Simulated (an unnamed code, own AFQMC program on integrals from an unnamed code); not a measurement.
**SiGeH₄O (singlet): AFQMC on the coupled-cluster ladder as a fragment species, def2-TZVP**

How near does AFQMC come to the top of the ladder for SiGeH₄O (singlet)?

Method: def2-TZVP, frozen cores; program: unnamed code, Gaussian basis, and an in-house AFQMC program on its integrals; all values are calculated.

Plan: PBE (unrestricted); CCSD(T) on RHF; CCSD(T) on RHF; r2SCAN (unrestricted); PBE0 (unrestricted); CCSD(T) on RHF; B3LYP (unrestricted); wB97M-V (unrestricted); B2PLYP (unrestricted); Phaseless AFQMC, CISD trial on RHF; UHF; CCSD(T) on UHF; Phaseless AFQMC, CISD trial on UHF.

### 1 What is computed

The geometry is a PBE0/def2-SVP stationary point (not a proven minimum). No spin-orbit coupling is included. The filled d shell of Ge may be among the frozen orbitals whatever the setting's name suggests; the logs give the count.

7 atoms, charge 0, spin multiplicity 1.

Atoms are counted from 1 here; the program's logs count them from 0.

Bond lengths: O1–Ge2 1.789 Å, O1–H4 0.965 Å, Ge2–Si3 2.514 Å, Si3–H5 1.505 Å, Si3–H6 1.503 Å, Si3–H7 1.500 Å. Angles: Ge2–O1–H4 116.4°, O1–Ge2–Si3 96.1°, Ge2–Si3–H5 111.6°, Ge2–Si3–H6 109.7°, Ge2–Si3–H7 113.4°, H5–Si3–H6 107.0°, H5–Si3–H7 107.8°, H6–Si3–H7 107.0°.

### 2 PBE (unrestricted)

in.yaml

```yaml
crystal:
  periodic: [false, false, false]
  atoms:
    - {symbol: O, position_ang: [1.368519, 1.663878, 0.321714]}
    - {symbol: Ge, position_ang: [1.338998, -0.083623, 0.704380]}
    - {symbol: Si, position_ang: [-0.919540, -0.538280, -0.300974]}
    - {symbol: H, position_ang: [0.582723, 2.021657, -0.109476]}
    - {symbol: H, position_ang: [-1.659471, 0.737879, -0.600605]}
    - {symbol: H, position_ang: [-0.754935, -1.266765, -1.604864]}
    - {symbol: H, position_ang: [-1.800093, -1.386146, 0.568425]}
basis:
  gaussian: {orbitals: def2-TZVP}
magnetization: {spin_polarized: true, initial_magnetization: 0}
hamiltonian: {xc: {name: PBE}}
output: {orbitals: {seedname: orbitals}}
```

The run is started by

```bash
$ dft run in.yaml --threads 1 --pin off --events-out ev --progress --plain --max-ram 5120MiB --backend cpu
```

Output:

```text
Functional definition: PBE
  name "PBE"
  cite "Perdew, Burke & Ernzerhof, Phys. Rev. Lett. 77, 3865 (1996) doi:10.1103/PhysRevLett.77.3865"
  parent pbe
  parameter kappa = 0.804
  parameter beta = 0.06672455060314922
  exchange = pbe_x(kappa = kappa, mu = beta*pi^2/3)
  correlation = pbe_c(beta = beta)
937 factors; their error is unknown
mean field evaluation 1: about -66486.0835 eV, gradient 4.9e1 eV
mean field evaluation 2: about -66394.9526 eV, gradient 1.3e2 eV
mean field evaluation 4: about -66493.3511 eV, gradient 1.3e1 eV
mean field evaluation 8: about -66494.2544 eV, gradient 1.0e-1 eV
mean field evaluation 16: about -66494.2378 eV, gradient 4.2e-4 eV
mean field -66494.23783039 eV, -2443.6181688536 hartree, gradient 1.3e-5 eV, S^2 0.000000; 1 other end points of the search recorded, 0 dependent functions left out
reference -66494.23786716 eV, -2443.6181702051 hartree; 29, 29 occupied and 111, 111 virtual orbitals, 937 factors
Total energy: -66494.23786716 eV, -2443.6181702051 hartree
```

Run time: 4 s. Hardware: 1 thread of AMD EPYC 7R13 (Zen 3), shared host; peak memory 3.9 GiB.

From the report: ⟨S²⟩ of the determinant 0.000 (pure singlet: 0.00).

### 3 CCSD(T) on RHF

Changes to in.yaml since step 2:

```diff
@@ -12,4 +12,3 @@
   gaussian: {orbitals: def2-TZVP}
-magnetization: {spin_polarized: true, initial_magnetization: 0}
-hamiltonian: {xc: {name: PBE}}
-output: {orbitals: {seedname: orbitals}}
+magnetization: {spin_polarized: false}
+correlation: {method: ccsd_t, electrons: outside_noble_gas, hamiltonian_folder: ham}
```

The run is started by

```bash
$ dft run in.yaml --threads 1 --pin off --events-out ev --progress --plain --max-ram 15360MiB --backend cuda --devices 0, --max-vram 18GiB
```

Output:

```text
Functional definition: HF
  name "HF"
  cite "Fock, Z. Phys. 61, 126 (1930) doi:10.1007/BF01340294"
  parent pbe
  exchange = exact_x
  correlation = 0
947 factors; integrals over basis functions are off by at most 9.8e-4 eV
mean field evaluation 1: about -66433.9870 eV, gradient 3.8e1 eV
mean field evaluation 2: about -66434.0942 eV, gradient 3.8e1 eV
mean field evaluation 4: about -66437.3088 eV, gradient 3.4e0 eV
mean field evaluation 8: about -66437.3912 eV, gradient 3.2e-1 eV
mean field evaluation 16: about -66435.6187 eV, gradient 3.0e1 eV
mean field -66437.39191788 eV, -2441.5291201004 hartree, gradient 9.1e-6 eV, S^2 0.000000; 0 other end points of the search recorded, 0 dependent functions left out; unrestricted orbitals would lower it
20 core orbitals not correlated: weight in the atoms' cores, before any rotation towards them, 0.995 or more for the frozen orbitals, at most 0.008 for the correlated occupied ones
reference -66437.39191788 eV, -2441.5291201004 hartree; 9, 9 occupied and 111, 111 virtual orbitals, 947 factors
second order -12.38214482 eV of doubles, -0.00000000 eV of singles
cycle   1  -12.88623359 eV  change   -5.0e-1 eV  update   1.1e-1
cycle   2  -13.30313223 eV  change   -4.2e-1 eV  update   3.8e-2
cycle   3  -13.43629996 eV  change   -1.3e-1 eV  update   2.4e-2
cycle   4  -13.42390857 eV  change    1.2e-2 eV  update   6.5e-3
cycle   5  -13.42219183 eV  change    1.7e-3 eV  update   3.1e-3
cycle   6  -13.42274021 eV  change   -5.5e-4 eV  update   1.0e-3
cycle   7  -13.42211988 eV  change    6.2e-4 eV  update   4.6e-4
cycle   8  -13.42218259 eV  change   -6.3e-5 eV  update   1.5e-4
cycle   9  -13.42227088 eV  change   -8.8e-5 eV  update   5.5e-5
cycle  10  -13.42225706 eV  change    1.4e-5 eV  update   2.2e-5
perturbative correction -0.50848286 eV, -0.0186864005 hartree
Total energy: -66451.32265780 eV, -2442.0410653500 hartree
```

It took 5.5 s on 1 × NVIDIA H100 80GB HBM3 with 1 thread of AMD EPYC 7R13 (Zen 3), shared host; peak host memory 3.9 GiB.

From the report: correlation -13.9307 eV; T1 0.018; largest double amplitude 0.06.

This run also writes the integrals to the folder ham.

### 4 CCSD(T) on RHF

Changes to in.yaml since step 3:

```diff
@@ -11,4 +11,4 @@
 basis:
-  gaussian: {orbitals: def2-TZVP}
+  gaussian: {orbitals: def2-TZVPP}
 magnetization: {spin_polarized: false}
-correlation: {method: ccsd_t, electrons: outside_noble_gas, hamiltonian_folder: ham}
+correlation: {method: ccsd_t, electrons: outside_noble_gas}
```

Same command.

Output:

```text
Functional definition: HF
  name "HF"
  cite "Fock, Z. Phys. 61, 126 (1930) doi:10.1007/BF01340294"
  parent pbe
  exchange = exact_x
  correlation = 0
1075 factors; integrals over basis functions are off by at most 8.4e-4 eV
mean field evaluation 1: about -66434.0077 eV, gradient 3.8e1 eV
mean field evaluation 2: about -66434.1378 eV, gradient 3.8e1 eV
mean field evaluation 4: about -66437.3665 eV, gradient 3.4e0 eV
mean field evaluation 8: about -66437.4484 eV, gradient 3.2e-1 eV
mean field evaluation 16: about -66437.4491 eV, gradient 2.3e-6 eV
mean field -66437.44910282 eV, -2441.5312216082 hartree, gradient 2.3e-6 eV, S^2 0.000000; 0 other end points of the search recorded, 0 dependent functions left out; unrestricted orbitals would lower it
20 core orbitals not correlated: weight in the atoms' cores, before any rotation towards them, 0.995 or more for the frozen orbitals, at most 0.008 for the correlated occupied ones
reference -66437.44910282 eV, -2441.5312216082 hartree; 9, 9 occupied and 148, 148 virtual orbitals, 1075 factors
second order -12.75594689 eV of doubles, -0.00000000 eV of singles
cycle   1  -13.21411193 eV  change   -4.6e-1 eV  update   1.1e-1
cycle   2  -13.62621939 eV  change   -4.1e-1 eV  update   3.8e-2
cycle   3  -13.76052558 eV  change   -1.3e-1 eV  update   2.4e-2
cycle   4  -13.74823197 eV  change    1.2e-2 eV  update   6.4e-3
cycle   5  -13.74625032 eV  change    2.0e-3 eV  update   3.1e-3
cycle   6  -13.74688181 eV  change   -6.3e-4 eV  update   1.0e-3
cycle   7  -13.74628390 eV  change    6.0e-4 eV  update   4.5e-4
cycle   8  -13.74632555 eV  change   -4.2e-5 eV  update   1.5e-4
cycle   9  -13.74641543 eV  change   -9.0e-5 eV  update   5.5e-5
cycle  10  -13.74640427 eV  change    1.1e-5 eV  update   2.2e-5
perturbative correction -0.52911239 eV, -0.0194445218 hartree
Total energy: -66451.72461948 eV, -2442.0558371693 hartree
```

Run time: 4.5 s. Hardware: 1 × NVIDIA H100 80GB HBM3 with 1 thread of AMD EPYC 7R13 (Zen 3), shared host; peak host memory 3.9 GiB.

From the report: correlation -14.2755 eV; T1 0.018; largest double amplitude 0.06.

### 5 r2SCAN (unrestricted)

Changes to in.yaml since step 4:

```diff
@@ -11,4 +11,4 @@
 basis:
-  gaussian: {orbitals: def2-TZVPP}
-magnetization: {spin_polarized: false}
-correlation: {method: ccsd_t, electrons: outside_noble_gas}
+  gaussian: {orbitals: def2-TZVP}
+magnetization: {spin_polarized: true, initial_magnetization: 0}
+hamiltonian: {xc: {name: r2SCAN}}
```

The run is started by

```bash
$ dft run in.yaml --threads 1 --pin off --events-out ev --progress --plain --max-ram 5120MiB --backend cpu
```

Output:

```text
Functional definition: r2SCAN
  name "r2SCAN"
  cite "Furness, Kaplan, Ning, Perdew & Sun, J. Phys. Chem. Lett. 11, 8208 (2020) doi:10.1021/acs.jpclett.0c02405"
  cite "Furness, Kaplan, Ning, Perdew & Sun, J. Phys. Chem. Lett. 11, 9248 (2020) doi:10.1021/acs.jpclett.0c03077"
  parent r2scan
  parameter k0 = 0.174
  parameter k1 = 0.065
  parameter a1 = 4.9479
  exchange = r2scan_x(k0 = k0, k1 = k1, a1 = a1)
  correlation = r2scan_c
937 factors; their error is unknown
mean field evaluation 1: about -66500.3062 eV, gradient 4.4e1 eV
mean field evaluation 2: about -66429.2603 eV, gradient 1.2e2 eV
mean field evaluation 4: about -66506.5725 eV, gradient 8.2e0 eV
mean field evaluation 8: about -66506.9903 eV, gradient 1.8e-1 eV
mean field evaluation 16: about -66506.9713 eV, gradient 1.1e-4 eV
mean field -66506.97133949 eV, -2444.0861166819 hartree, gradient 4.1e-5 eV, S^2 0.000000; 1 other end points of the search recorded, 0 dependent functions left out
reference -66506.97135277 eV, -2444.0861171699 hartree; 29, 29 occupied and 111, 111 virtual orbitals, 937 factors
Total energy: -66506.97135277 eV, -2444.0861171699 hartree
```

Wall time 9 s (1 thread of AMD EPYC 7R13 (Zen 3), shared host); peak memory 3.9 GiB.

From the report: ⟨S²⟩ of the determinant 0.000 (pure singlet: 0.00).

### 6 PBE0 (unrestricted)

Changes to in.yaml since step 5:

```diff
@@ -13,2 +13,3 @@
 magnetization: {spin_polarized: true, initial_magnetization: 0}
-hamiltonian: {xc: {name: r2SCAN}}
+hamiltonian: {xc: {name: PBE0}}
+output: {orbitals: {seedname: orbitals}}
```

The command is unchanged.

Output:

```text
Functional definition: PBE0
  name "PBE0"
  cite "Adamo & Barone, J. Chem. Phys. 110, 6158 (1999) doi:10.1063/1.478522"
  cite "Perdew, Burke & Ernzerhof, Phys. Rev. Lett. 77, 3865 (1996) doi:10.1103/PhysRevLett.77.3865"
  parent pbe
  parameter a = 0.25
  parameter kappa = 0.804
  parameter beta = 0.06672455060314922
  exchange = (1 - a)*pbe_x(kappa = kappa, mu = beta*pi^2/3) + a*exact_x
  correlation = pbe_c(beta = beta)
996 factors; their error is unknown
mean field evaluation 1: about -66490.4613 eV, gradient 4.0e1 eV
mean field evaluation 2: about -66452.9831 eV, gradient 9.7e1 eV
mean field evaluation 4: about -66495.9297 eV, gradient 4.1e0 eV
mean field evaluation 8: about -66496.3281 eV, gradient 1.6e-1 eV
mean field evaluation 16: about -66496.3282 eV, gradient 1.9e-5 eV
mean field -66496.32818548 eV, -2443.6949879865 hartree, gradient 1.9e-5 eV, S^2 0.000000; 1 other end points of the search recorded, 0 dependent functions left out
reference -66496.32821325 eV, -2443.6949890068 hartree; 29, 29 occupied and 111, 111 virtual orbitals, 996 factors
Total energy: -66496.32821325 eV, -2443.6949890068 hartree
```

Wall time 6 s (1 thread of AMD EPYC 7R13 (Zen 3), shared host); peak memory 3.9 GiB.

From the report: ⟨S²⟩ of the determinant 0.000 (pure singlet: 0.00).

### 7 CCSD(T) on RHF

Changes to in.yaml since step 6:

```diff
@@ -11,5 +11,4 @@
 basis:
-  gaussian: {orbitals: def2-TZVP}
-magnetization: {spin_polarized: true, initial_magnetization: 0}
-hamiltonian: {xc: {name: PBE0}}
-output: {orbitals: {seedname: orbitals}}
+  gaussian: {orbitals: "def2-QZVPP.json"}
+magnetization: {spin_polarized: false}
+correlation: {method: ccsd_t, electrons: outside_noble_gas}
```

The run is started by

```bash
$ dft run in.yaml --threads 1 --pin off --events-out ev --progress --plain --max-ram 15360MiB --backend cuda --devices 0, --max-vram 18GiB
```

Output:

```text
Functional definition: HF
  name "HF"
  cite "Fock, Z. Phys. 61, 126 (1930) doi:10.1007/BF01340294"
  parent pbe
  exchange = exact_x
  correlation = 0
2089 factors; integrals over basis functions are off by at most 8.0e-4 eV
mean field evaluation 1: about -66435.3419 eV, gradient 3.9e1 eV
mean field evaluation 2: about -66435.4228 eV, gradient 3.9e1 eV
mean field evaluation 4: about -66438.8511 eV, gradient 3.6e0 eV
mean field evaluation 8: about -66438.9397 eV, gradient 4.3e-1 eV
mean field evaluation 16: about -66437.0328 eV, gradient 3.2e1 eV
mean field -66438.94070941 eV, -2441.5860371395 hartree, gradient 7.7e-6 eV, S^2 0.000000; 0 other end points of the search recorded, 0 dependent functions left out; unrestricted orbitals would lower it
mean field evaluation 32: about -66438.9049 eV, gradient 3.3e0 eV
20 core orbitals not correlated: weight in the atoms' cores, before any rotation towards them, 0.994 or more for the frozen orbitals, at most 0.008 for the correlated occupied ones
reference -66438.94070941 eV, -2441.5860371395 hartree; 9, 9 occupied and 307, 307 virtual orbitals, 2089 factors
second order -13.72792002 eV of doubles, -0.00000000 eV of singles
cycle   1  -14.01338011 eV  change   -2.9e-1 eV  update   1.1e-1
cycle   2  -14.43008407 eV  change   -4.2e-1 eV  update   3.8e-2
cycle   3  -14.56754815 eV  change   -1.4e-1 eV  update   2.3e-2
cycle   4  -14.55255238 eV  change    1.5e-2 eV  update   6.2e-3
cycle   5  -14.54969396 eV  change    2.9e-3 eV  update   3.1e-3
cycle   6  -14.55066633 eV  change   -9.7e-4 eV  update   9.9e-4
cycle   7  -14.55013036 eV  change    5.4e-4 eV  update   4.5e-4
cycle   8  -14.55010437 eV  change    2.6e-5 eV  update   1.5e-4
cycle   9  -14.55020148 eV  change   -9.7e-5 eV  update   5.8e-5
cycle  10  -14.55020018 eV  change    1.3e-6 eV  update   2.3e-5
cycle  11  -14.55019342 eV  change    6.8e-6 eV  update   8.7e-6
perturbative correction -0.59977288 eV, -0.0220412468 hartree
Total energy: -66454.09067571 eV, -2442.1427881320 hartree
```

It took 14 s on 1 × NVIDIA H100 80GB HBM3 with 1 thread of AMD EPYC 7R13 (Zen 3), shared host; peak host memory 3.9 GiB.

From the report: correlation -15.1500 eV; T1 0.017; largest double amplitude 0.05.

### 8 B3LYP (unrestricted)

Changes to in.yaml since step 7:

```diff
@@ -11,4 +11,4 @@
 basis:
-  gaussian: {orbitals: "def2-QZVPP.json"}
-magnetization: {spin_polarized: false}
-correlation: {method: ccsd_t, electrons: outside_noble_gas}
+  gaussian: {orbitals: def2-TZVP}
+magnetization: {spin_polarized: true, initial_magnetization: 0}
+hamiltonian: {xc: {name: B3LYP}}
```

The run is started by

```bash
$ dft run in.yaml --threads 1 --pin off --events-out ev --progress --plain --max-ram 5120MiB --backend cpu
```

Output:

```text
Functional definition: B3LYP
  name "B3LYP"
  cite "Stephens, Devlin, Chabalowski & Frisch, J. Phys. Chem. 98, 11623 (1994) doi:10.1021/j100096a001"
  cite "Becke, Phys. Rev. A 38, 3098 (1988) doi:10.1103/PhysRevA.38.3098"
  cite "Lee, Yang & Parr, Phys. Rev. B 37, 785 (1988) doi:10.1103/PhysRevB.37.785"
  cite "Vosko, Wilk & Nusair, Can. J. Phys. 58, 1200 (1980) doi:10.1139/p80-159"
  parameter a0 = 0.2
  parameter ax = 0.72
  parameter ac = 0.81
  exchange = (1 - a0 - ax)*slater_x + ax*b88_x + a0*exact_x
  correlation = (1 - ac)*vwn_rpa_c + ac*lyp_c
977 factors; their error is unknown
mean field evaluation 1: about -66504.2500 eV, gradient 4.4e1 eV
mean field evaluation 2: about -66452.0223 eV, gradient 1.1e2 eV
mean field evaluation 4: about -66510.6943 eV, gradient 5.8e0 eV
mean field evaluation 8: about -66511.1103 eV, gradient 1.7e-1 eV
mean field evaluation 16: about -66511.1104 eV, gradient 3.0e-5 eV
mean field -66511.11036317 eV, -2444.2382229965 hartree, gradient 3.0e-5 eV, S^2 0.000000; 1 other end points of the search recorded, 0 dependent functions left out
reference -66511.11060438 eV, -2444.2382318610 hartree; 29, 29 occupied and 111, 111 virtual orbitals, 977 factors
Total energy: -66511.11060438 eV, -2444.2382318610 hartree
```

It took 5.5 s on 1 thread of AMD EPYC 7R13 (Zen 3), shared host; peak memory 3.9 GiB.

From the report: ⟨S²⟩ of the determinant 0.000 (pure singlet: 0.00).

### 9 wB97M-V (unrestricted)

Changes to in.yaml since step 8:

```diff
@@ -13,2 +13,3 @@
 magnetization: {spin_polarized: true, initial_magnetization: 0}
-hamiltonian: {xc: {name: B3LYP}}
+hamiltonian: {xc: {name: wB97M-V}}
+output: {orbitals: {seedname: orbitals}}
```

Launched as before.

Output:

```text
Functional definition: wB97M-V
  name "wB97M-V"
  cite "Mardirossian & Head-Gordon, J. Chem. Phys. 144, 214110 (2016) doi:10.1063/1.4952647"
  cite "Becke, J. Chem. Phys. 107, 8554 (1997) doi:10.1063/1.475007"
  cite "Vydrov & Van Voorhis, J. Chem. Phys. 133, 244103 (2010) doi:10.1063/1.3521275"
  # Of w^i u^j: cxij and so on, Table III.
  parameter omega = 0.3/bohr
  parameter cx = 0.15
  parameter cx01 = 1.007
  parameter cx10 = 0.259
  parameter css00 = 0.443
  parameter css04 = -1.437
  parameter css10 = -4.535
  parameter css20 = -3.390
  parameter css43 = 4.278
  parameter cos00 = 1.000
  parameter cos10 = 1.358
  parameter cos20 = 2.924
  parameter cos21 = -8.812
  parameter cos60 = -1.390
  parameter cos61 = 9.142
  parameter b = 6.0
  parameter c = 0.01
  gx(w, u) = 1 - cx + cx01*u + cx10*w
  gss(w, u) = css00 + css04*u^4 + css10*w + css20*w^2 + css43*w^4*u^3
  gos(w, u) = cos00 + cos10*w + (cos20 + cos21*u)*w^2 + (cos60 + cos61*u)*w^6
  exchange = spin_sum(e_x_unif_sr(omega)*gx(b97_w, b97_u_x)) + cx*exact_x_sr(omega) + exact_x_lr(omega)
  correlation = spin_sum(e_c_pw_mod_same_spin*gss(b97_w, b97_u_same))
      + integral(e_c_pw_mod_opposite_spin*gos(b97_w_opposite, b97_u_opposite)) + vv10(b, c)
965 factors; their error is unknown
224 factors; integrals over basis functions are off by at most 1.5e-5 eV
mean field evaluation 1: about -66499.7870 eV, gradient 3.6e1 eV
mean field evaluation 2: about -66494.3271 eV, gradient 5.4e1 eV
mean field evaluation 4: about -66504.3075 eV, gradient 9.7e-1 eV
mean field evaluation 8: about -66504.3196 eV, gradient 3.8e-2 eV
mean field evaluation 16: about -66504.4973 eV, gradient 6.0e-5 eV
mean field -66504.49725403 eV, -2443.9951957183 hartree, gradient 6.0e-5 eV, S^2 0.000000; 1 other end points of the search recorded, 0 dependent functions left out
reference -66504.49729946 eV, -2443.9951973877 hartree; 29, 29 occupied and 111, 111 virtual orbitals, 965 factors
Total energy: -66504.49729946 eV, -2443.9951973877 hartree
```

Wall time 18 s (1 thread of AMD EPYC 7R13 (Zen 3), shared host); peak memory 3.9 GiB.

From the report: ⟨S²⟩ of the determinant 0.000 (pure singlet: 0.00).

### 10 B2PLYP (unrestricted)

Changes to in.yaml since step 9:

```diff
@@ -13,3 +13,3 @@
 magnetization: {spin_polarized: true, initial_magnetization: 0}
-hamiltonian: {xc: {name: wB97M-V}}
-output: {orbitals: {seedname: orbitals}}
+hamiltonian: {xc: {name: B2PLYP}}
+correlation: {electrons: outside_noble_gas}
```

Launched as before.

Output:

```text
Functional definition: B2PLYP
  name "B2PLYP"
  cite "Grimme, J. Chem. Phys. 124, 034108 (2006) doi:10.1063/1.2148954"
  cite "Becke, Phys. Rev. A 38, 3098 (1988) doi:10.1103/PhysRevA.38.3098"
  cite "Lee, Yang & Parr, Phys. Rev. B 37, 785 (1988) doi:10.1103/PhysRevB.37.785"
  parameter a = 0.53
  parameter c = 0.27
  exchange = (1 - a)*b88_x + a*exact_x
  correlation = (1 - c)*lyp_c + c*(mp2_os + mp2_ss)
947 factors; integrals over basis functions are off by at most 9.8e-4 eV
mean field evaluation 1: about -66484.5431 eV, gradient 3.5e1 eV
mean field evaluation 2: about -66484.6101 eV, gradient 3.5e1 eV
mean field evaluation 4: about -66488.8507 eV, gradient 3.8e0 eV
mean field evaluation 8: about -66488.9394 eV, gradient 1.2e-1 eV
mean field evaluation 16: about -66488.9395 eV, gradient 3.9e-5 eV
mean field evaluation 32: about -66488.9386 eV, gradient 1.2e-1 eV
mean field -66488.93949277 eV, -2443.4234585373 hartree, gradient 5.5e-6 eV, S^2 0.000000; 2 other end points of the search recorded, 0 dependent functions left out
20 core orbitals not correlated: weight in the atoms' cores, before any rotation towards them, 0.993 or more for the frozen orbitals, at most 0.011 for the correlated occupied ones
reference -66488.93964603 eV, -2443.4234641696 hartree; 9, 9 occupied and 111, 111 virtual orbitals, 947 factors
second order -15.34121246 eV of doubles, -0.00000000 eV of singles
Total energy: -66493.08177339 eV, -2443.5756845425 hartree
```

Run time: 11 s. Hardware: 1 thread of AMD EPYC 7R13 (Zen 3), shared host; peak memory 3.9 GiB.

From the report: ⟨S²⟩ of the determinant 0.000 (pure singlet: 0.00).

(Continued in part 2 of 2.)
